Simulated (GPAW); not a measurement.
Crystal: MoN2.

```
Mo N
1.0
     4.34805    0.00000    0.00000
     0.00000    4.34805    0.00000
     0.00000    0.00000    2.76746
Mo N
2 4
Direct
  0.00000 0.00000 0.00000
  0.50000 0.50000 0.00000
  0.61165 0.88835 0.50000
  0.38835 0.11165 0.50000
  0.11165 0.61165 0.50000
  0.88835 0.38835 0.50000
```

Measurements of this composition are mostly on another form, of space group No. 160.

Base run:

| Item | Value |
| --- | --- |
| Program | GPAW 26.7.0 |
| Functional | LDA |
| Potentials or basis | the program's PAW data sets (release 1.2.1) made for this functional |
| Cutoff | 600 eV |
| Basis | pw |
| k mesh | 5 × 5 × 8 |
| Occupations | fermi-dirac, width 0.05 eV |
| Spin | no spin polarisation |

Its results: pressure -34.0 GPa; largest force 0.020 eV/Å.

Task: The run is repeated on the same cell with these changes: cutoff from 600 eV to 800 eV; k mesh from 5 × 5 × 8 to 4 × 4 × 6. What comes out?

Result: Pressure -23.6 GPa; largest force 0.049 eV/Å.

Caveats: some runs use coarse meshes; the cutoff is short for stress and forces, so pressures can be off by a GPa or more (some runs); the pressure on the cell as given is tens of GPa (some runs).

Wall times with 6 atoms in the input: LDA single point, 54 s; LDA band structure, 3.4 min. They ran on one thread of Arm Neoverse V1. This isn't a like-for-like benchmark. The hosts were shared, so the times are rough.
